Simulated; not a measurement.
**H₂ on a Al(111) slab cut from the Fm-3m phase: a line through an energy map**

How does the energy of H₂ on a Al(111) slab cut from the Fm-3m phase (12 atoms of substrate and one adsorbate in a 2 × 2 cell) vary with height of the H2 axis above the plane of Al9, at distance H13-H14 = 0.919 Å?

Computed with an electronic-structure code (DFT PBE, scalar-relativistic, plane waves, PAW, unless a step's input says otherwise).

22 further runs of the same task are left out: 22 set aside as unsound or not needed.

### 1 The structure to begin with

It takes space group Cm (No. 8, monoclinic). Conventional cell: a = 9.897 Å, b = 5.714 Å, c = 22.602 Å, α = 90.00°, β = 90.00°, γ = 90.00°. Al (site symmetry 1) has 9 Al at 2.83 to 2.86 Å as nearest neighbours. Around Al (site symmetry m) lie 9 Al at 2.83 to 2.86 Å. Al (site symmetry m) has 2 H at 2.77 to 3.04 Å and 12 Al at 2.83 to 2.86 Å as nearest neighbours. Al (site symmetry 1) is surrounded by 12 Al at 2.83 to 2.86 Å. Around Al (site symmetry m) lie 12 Al at 2.83 to 2.86 Å. Al (site symmetry m) has 1 H at 2.06 Å as nearest neighbours. Around Al (site symmetry 1) lie 2 H at 1.57 Å. Only part of the 11 independent sites is listed.

As a file:

```
Al H
1.0
     5.71430    0.00000    0.00000
    -2.85715    4.94873    0.00000
     0.00000    0.00000   22.60164
Al H
12 2
Direct
  0.33333 0.16667 0.17698
  0.33333 0.66667 0.17698
  0.83333 0.16667 0.17698
  0.83333 0.66667 0.17698
  0.16667 0.33333 0.27878
  0.16667 0.83333 0.27878
  0.66667 0.33333 0.27878
  0.66667 0.83333 0.27878
  0.00000 0.00000 0.38058
  0.00000 0.50000 0.38058
  0.50000 0.00000 0.38058
  0.50000 0.50000 0.38058
  0.20357 0.40715 0.40049
  0.29643 0.59285 0.40049
```

This is the geometry of the first run shown, built on a cell relaxed beforehand with the same method.

### 2 Plan of the line

Atoms count from 1 in the order of the input.

H2 lies flat over one site of a rigid substrate while its bond length and height are varied.

The axes are (1) distance H13-H14: 8 values from 0.650 to 2.650 Å; (2) height of the H2 axis above the plane of Al9: 9 values from 0.45 to 3.60 Å.

Nothing else is relaxed. Points are written as (first, second).

### 3 Point (0.919 Å, 0.45 Å)

A dipole layer in the vacuum cancels the field that periodic copies would set up if the slab's two faces differ.

Input file input.yaml:

```yaml
crystal:
  lattice:
    - [5.7143028096, 0.0, 0.0]
    - [-2.8571514048, 4.948731398, 0.0]
    - [0.0, 0.0, 22.6016424636]
  atoms:
    - { symbol: Al, position: [0.3333333333, 0.1666666667, 0.1769782885] }
    - { symbol: Al, position: [0.3333333333, 0.6666666667, 0.1769782885] }
    - { symbol: Al, position: [0.8333333333, 0.1666666667, 0.1769782885] }
    - { symbol: Al, position: [0.8333333333, 0.6666666667, 0.1769782885] }
    - { symbol: Al, position: [0.1666666667, 0.3333333333, 0.2787817904] }
    - { symbol: Al, position: [0.1666666667, 0.8333333333, 0.2787817904] }
    - { symbol: Al, position: [0.6666666667, 0.3333333333, 0.2787817904] }
    - { symbol: Al, position: [0.6666666667, 0.8333333333, 0.2787817904] }
    - { symbol: Al, position: [0.0, 0.0, 0.3805759903] }
    - { symbol: Al, position: [0.0, 0.5, 0.3805759903] }
    - { symbol: Al, position: [0.5, 0.0, 0.3805759903] }
    - { symbol: Al, position: [0.5, 0.5, 0.3805759903] }
    - { symbol: H, position: [0.2035739604, 0.4071479207, 0.4004860478] }
    - { symbol: H, position: [0.2964260396, 0.5928520793, 0.4004860478] }
basis:
  ecutwfc: 420
kpoints:
  mp_grid: { grid: [6, 6, 1] }
hamiltonian:
  xc: pbe
scf:
  occupations: { method: gaussian, width: 0.1 }
output:
  forces: true
  eigenvalues: true
efield:
  axis: 3
  dipole_correction: true
  ramp_width: 0.04
```

Launch:

```bash
> dft run input.yaml --threads 4 --pin off --max-ram 12288MiB --backend cpu --events-out ev --progress --plain --runs-dir out
```

The program printed (excerpt; [...] marks lines left out):

```text
Warning: RAYON_NUM_THREADS=4 ignored (pool sized by the plan → 4); use --threads N
[...]
Pseudopotentials: kind: paw
Pseudopotential: Al, paw, valence charge 3, recommended cutoff 420 eV (normal), Al.paw
Pseudopotential: H, paw, valence charge 1, recommended cutoff 420 eV (normal), H.paw
Functional definition: PBE
[...]
Crystal: 14 atoms, lattice volume = 639.142 Å³
Basis set: ecut = 420 eV, 12591 PW (Γ), exchange–correlation on 80×80×320 points (8 copies of the dense FFT grid, shifted against one another)
Bands: 33, of which v1, the nominal top of the filled ones, is band 19 counted from 1 (18 counted from 0)
Symmetry: 2 space group operations
Space group: Cm (ITA 8), of the structure as read, at distance tolerance 8.6e-5 Å
[...]
Fermi energy:    0.015412 eV
Dipole field:    D = 0.008462 V/Å  (p = 0.029889 e·Å, saw-weighted, corrected)
Work function:   Φ+ = 3.6349 eV   Φ− = 3.8262 eV
Levels:          The Fermi level and band energies are counted from a zero that moves with the ramp; work functions are not
[...]
--- Forces (eV/Å), atoms counted from 1 ---
  atom   1  Al    -0.01602482    -0.02558968    -0.07806503
  atom   2  Al     0.00000000     0.00173462    -0.00193641
  atom   3  Al     0.01602482    -0.02558968    -0.07806503
  atom   4  Al     0.00000000     0.03679569    -0.11300529
  atom   5  Al     0.00000000     0.09145822     0.01839911
  atom   6  Al    -0.00652137    -0.00585764     0.10035641
  atom   7  Al     0.00000000    -0.01843131     0.04498060
  atom   8  Al     0.00652137    -0.00585764     0.10035641
[...]
--- Band table (eV; the first three rows and the last of 13) ---
[...]
```

Run time: 5 s. Hardware: 4 threads of Arm Neoverse V2, shared host; peak memory 0.91 GiB.

From the log: work function 3.63 eV (top face), 3.83 eV (bottom face); dipole along +c 0.030 e·Å per cell.

### 4 Point (0.919 Å, 0.77 Å)

Changes to input.yaml since step 3:

```diff
@@ -18,4 +18,4 @@
     - { symbol: Al, position: [0.5, 0.5, 0.3805759903] }
-    - { symbol: H, position: [0.2035739604, 0.4071479207, 0.4004860478] }
-    - { symbol: H, position: [0.2964260396, 0.5928520793, 0.4004860478] }
+    - { symbol: H, position: [0.2035739604, 0.4071479207, 0.4146443109] }
+    - { symbol: H, position: [0.2964260396, 0.5928520793, 0.4146443109] }
 basis:
@@ -31,2 +31,6 @@
   eigenvalues: true
+  write_density: true
+  write_potential: true
+  elf: true
+  volumetric_format: npy
 efield:
```

Launch:

```bash
> dft run input.yaml --threads 4 --pin off --max-ram 12288MiB --backend cpu --events-out ev --progress --plain --runs-dir out
```

The program printed:

```text
[... 33 lines left out ...]
SCF 1 converged in 7 iterations: F = -6476.732706 eV  dr2 = 1.56e-8
WARN: The input density's exchange-correlation potential varies sharply where the density is thin. Do not read a vacuum level from v_tot or v_xc, or from such a field of the output density. On a cell that repeats whose density bears no net charge and no dipole along the vacuum's axis use v_es (v_loc + v_h of the components); under efield.dipole_correction with no amplitude use v_es + v_field, which holds any external_charges[].barrier, or the levels of the report's work_function block, which leave it out; under a non-zero efield.amplitude the vacuum is tilted and has no level; on a cell that repeats and bears such a dipole with no correction it is tilted too, and efield.dipole_correction with no amplitude gives each side of its ramp a level where efield: is served; in a cell that repeats whose density bears a net charge (total_charge, or a fill off its count) it is curved and has none; of a slab under crystal.periodic whose density bears no net charge use v_es, which has a level on each side, short of where the two are joined; of another it falls or rises all the way out and has none; of a slab beside external_charges read slab_vacuum_level instead, which it has where they leave it neutral. The grid or the basis barely resolves most such structure, and the values can differ between equally converged runs; as a rule a tighter scf.convergence.dr2_threshold does not remove it. Where the density itself ripples (under the LDA too) a higher basis.ecutwfc lessens it. The files hold the spikes' plane waves up to the density's cutoff. Files: v_tot and the like, and their columns of v_z.tsv (output.write_potential); v_xc and the like, and their columns of v_comp_z.tsv (output.write_potential_components); where files of the output density stand in their place, no point of their own thin density is over the threshold below, and this is of outcome.potential() and, of a run that writes arrays (npy), the arrays of these names. Measured: with its Gaussian average of σ = 0.25 Å subtracted twice, the exchange-correlation potential is over 0.1 eV at 12 of the grid points where the equally averaged density (valence and model cores) is under 1e-3 e/Å³, and 0.110 eV at the most among them, at an averaged density of 6.0e-8 e/Å³. See output.write_potential in the manual, Limitations
SCF converged after 7 iterations
Free energy (F): -6476.732706 eV
Harris-Foulkes:  -6476.732706 eV  (|F-HF|=3.25e-8)
Internal energy: -6476.702697 eV  (E = F + TS)
E sigma→0 (E₀):  -6476.717701 eV
Entropy (-TS):   -0.030009 eV (-2.144 meV/atom)
Fermi energy:    0.045094 eV
Dipole field:    D = 0.010755 V/Å  (p = 0.037987 e·Å, saw-weighted, corrected)
Work function:   Φ+ = 3.5790 eV   Φ− = 3.8220 eV
Levels:          The Fermi level and band energies are counted from a zero that moves with the ramp; work functions are not
--- Per-component energies (eV) ---
  E_band       = -171.425951
  E_kinetic    = 295.888530
  E_local      = -8156.324258  (includes V_loc(G=0)·N_el)
  E_nonlocal   = 129.420546
  E_hartree    = 3984.620124
  E_xc         = -490.115613
  E_vxc        = -364.305690  (∫ρ·V_xc dr)
  E_paw        = -5609.244289  (= ΣΔE_a)
  E_vpaw       = -45.438078  (= ΣTr[D̂ρ^β])
  E_aug_tail   = -0.002601  (compensation charges beyond the density's cutoff)
  E_efield     = 0.000204  (sawtooth field / dipole correction)
  E_vefield    = 0.091685  (∫n·V_field dr)
  E_ewald      = 3369.054659
  E_smearing   = -0.030009  (= −TS)
  E_closure    = -0.000000  (closes the sum)
  Σ components = -6476.732706   (vs F -6476.732706, Δ=0.00e0)
--- Forces (eV/Å), atoms counted from 1 ---
  atom   1  Al     0.01829760    -0.06379277    -0.07307802
  atom   2  Al     0.00000000     0.02885644     0.02420507
  atom   3  Al    -0.01829760    -0.06379277    -0.07307802
  atom   4  Al     0.00000000     0.08264764    -0.09216758
  atom   5  Al     0.00000000     0.13116742     0.23082545
  atom   6  Al    -0.04876245     0.00090998     0.03378296
  atom   7  Al     0.00000000     0.00048988    -0.03168044
  atom   8  Al     0.04876245     0.00090998     0.03378296
  atom   9  Al     0.00000000    -0.17478677    -0.03333753
  atom  10  Al    -2.43760963    -0.06762259    -1.28491113
  atom  11  Al     0.00000000     0.28590417    -0.08660309
  atom  12  Al     2.43760963    -0.06762259    -1.28491113
  atom  13  H      0.00000000    -2.46092824     1.44774923
  atom  14  H      0.00000000     2.36766110     1.18948058
  max |Σ_I F_I| component: 5.93e-5 eV/Å
--- Band table (eV; the first three rows and the last of 13) ---
  k-point 0: bands = ["-12.3819", "-10.3411", "-8.2814", "-5.7654", "-5.1107", "-4.8207", "-4.7730", "-4.7609", "-4.7486", "-4.4800", "-3.8580", "-3.4241", "-3.3261", "-3.1472", "-2.9614", "-2.8251", "-1.8191", "-1.1936", "-0.7952", "-0.4692", "-0.3097", "-0.2609", "0.1726", "1.3980", "1.8814", "2.2351", "2.4734", "2.5039", "2.5339", "2.6886", "3.5312", "4.3965", "4.4739"]
  k-point 1: bands = ["-12.3346", "-10.2002", "-8.2061", "-6.5628", "-5.8239", "-5.5914", "-5.3528", "-4.8353", "-4.0194", "-3.9177", "-3.6813", "-3.4938", "-3.0953", "-2.7289", "-2.3046", "-2.0932", "-1.5349", "-1.3183", "-1.2580", "-0.2750", "0.2521", "0.5047", "0.5081", "1.2614", "1.4352", "1.6367", "2.8402", "2.9661", "3.3804", "3.6221", "3.7138", "3.7982", "3.9178"]
  k-point 2: bands = ["-12.2351", "-9.7771", "-8.1623", "-7.6900", "-6.3171", "-6.0747", "-5.9868", "-5.1400", "-4.4841", "-4.0778", "-3.5162", "-2.4816", "-2.3818", "-2.1218", "-1.7548", "-1.2713", "-0.9923", "-0.6287", "-0.3478", "0.3158", "0.7250", "0.9316", "0.9685", "1.4280", "1.5077", "1.8472", "2.1475", "2.4809", "2.8722", "3.1891", "3.3327", "3.4359", "4.1470"]
  k-point 12: bands = ["-12.1947", "-9.3340", "-8.4290", "-7.6199", "-7.3776", "-6.5618", "-5.7396", "-4.8588", "-4.5533", "-3.8823", "-3.3838", "-2.8182", "-2.5826", "-1.7292", "-1.4772", "-1.0499", "-0.6360", "-0.4187", "0.1359", "0.6262", "0.9083", "1.0657", "1.3505", "1.5149", "1.7828", "2.1467", "2.3729", "2.5909", "2.9814", "3.3234", "3.5297", "3.7144", "3.9566"]
```

Run time: 7.2 s. Hardware: 4 threads of Arm Neoverse V2, shared host; peak memory 0.95 GiB.

This gives work function 3.58 eV (top face), 3.82 eV (bottom face); dipole along +c 0.038 e·Å per cell.

Plane-averaged electrostatic potential energy of an electron across the slab, counted from the Fermi level:

z (Å), V (eV) and a bar:
```
     0.00       3.82 ##############################
     0.28       3.82 ##############################
     0.57       3.81 ##############################
     0.85       3.81 ##############################
     1.13       3.79 ##############################
     1.70       3.67 ##############################
     1.98       3.51 #############################
     2.26       3.18 ############################
     2.54       2.51 ###########################
     2.83       1.18 #######################
     3.11      -1.41 ################
     3.39      -5.12 #######
     3.67      -7.01 ##
     3.96      -7.39 #
     4.24      -7.27 #
     4.80      -3.01 ############
     5.09      -0.84 ##################
     5.37      -1.60 ################
     5.65      -4.77 ########
     5.93      -6.95 ##
     6.22      -7.48 #
     6.50      -7.38 #
     6.78      -6.37 ###
     7.06      -3.41 ###########
     7.35      -0.91 ##################
     7.91      -4.38 #########
     8.19      -6.89 ##
     8.48      -7.57 
     8.76      -7.68 
     9.04      -7.43 #
     9.32      -5.61 #####
     9.61      -1.53 ################
     9.89       1.25 #######################
    10.17       2.48 ##########################
    10.45       3.06 ############################
    11.02       3.47 #############################
    11.30       3.53 #############################
    11.58       3.55 #############################
    11.87       3.57 #############################
    12.15       3.57 #############################
    12.43       3.58 #############################
    12.71       3.58 #############################
    13.00       3.58 #############################
    13.28       3.58 #############################
    13.56       3.58 #############################
    14.13       3.58 #############################
    14.41       3.58 #############################
    14.69       3.58 #############################
    14.97       3.58 #############################
    15.26       3.58 #############################
```

Axes a, b and c in the maps are those of this run's conventional cell (a, b, c = 9.897, 5.714, 22.602 Å).

Density in a lattice plane of the grid's cell (edges 9.90 and 22.60 Å, at 0.000 of the third edge), which holds Al and H.

Values in e/Å³, 12 rows by 6 columns:
```
0.01 0.01 0.01 0.01 0.01 0.01
0.18 0.07 0.17 0.18 0.07 0.17
0.14 0.20 0.16 0.14 0.20 0.16
0.22 0.12 0.21 0.22 0.12 0.22
0.14 0.12 0.11 0.14 0.71 0.71
0.00 0.00 0.00 0.00 0.00 0.00
0.00 0.00 0.00 0.00 0.00 0.00
0.00 0.00 0.00 0.00 0.00 0.00
0.00 0.00 0.00 0.00 0.00 0.00
0.00 0.00 0.00 0.00 0.00 0.00
0.00 0.00 0.00 0.00 0.00 0.00
0.00 0.00 0.00 0.00 0.00 0.00
```
Columns run along the first of these edges and rows up along the second, over one cell in 6 and 12 even steps from the bottom left corner. Atoms in the plane (fractional): Al at (0.67, 0.82), Al at (0.17, 0.82), Al at (0.83, 0.72), Al at (0.33, 0.72), Al at (0.00, 0.62), Al at (0.50, 0.62), H at (0.80, 0.59), H at (0.70, 0.59).

ELF in the same plane.

Ten even steps from ' ' (0.00) to '@' (0.93):
```
                    
::--==..::::--==....
####--**######--**##
--==..++++--==..++++
--****--++--****--++
**++==..++**++--..++
--==--++**--==--++**
..%%##**##..##@@@@##
++----::--++::++**::
                    
                    
                    
                    
                    
                    
                    
                    
                    
                    
                    
```
Columns run along the first of these edges and rows up along the second, over one cell in 10 and 20 even steps from the bottom left corner. Atoms in the plane (fractional): Al at (0.67, 0.82), Al at (0.17, 0.82), Al at (0.83, 0.72), Al at (0.33, 0.72), Al at (0.00, 0.62), Al at (0.50, 0.62), H at (0.80, 0.59), H at (0.70, 0.59).

Both are smooth fields of the valence electrons: close to the nuclei they are not physical.

The highest ELF values outside the cores: 0.99 at H; 0.79 beside Al, off the lines to its neighbours, 1.0 Å from Al; 0.73 on the Al–Al line, 1.1 Å from Al.

[end of part 1 of 4]
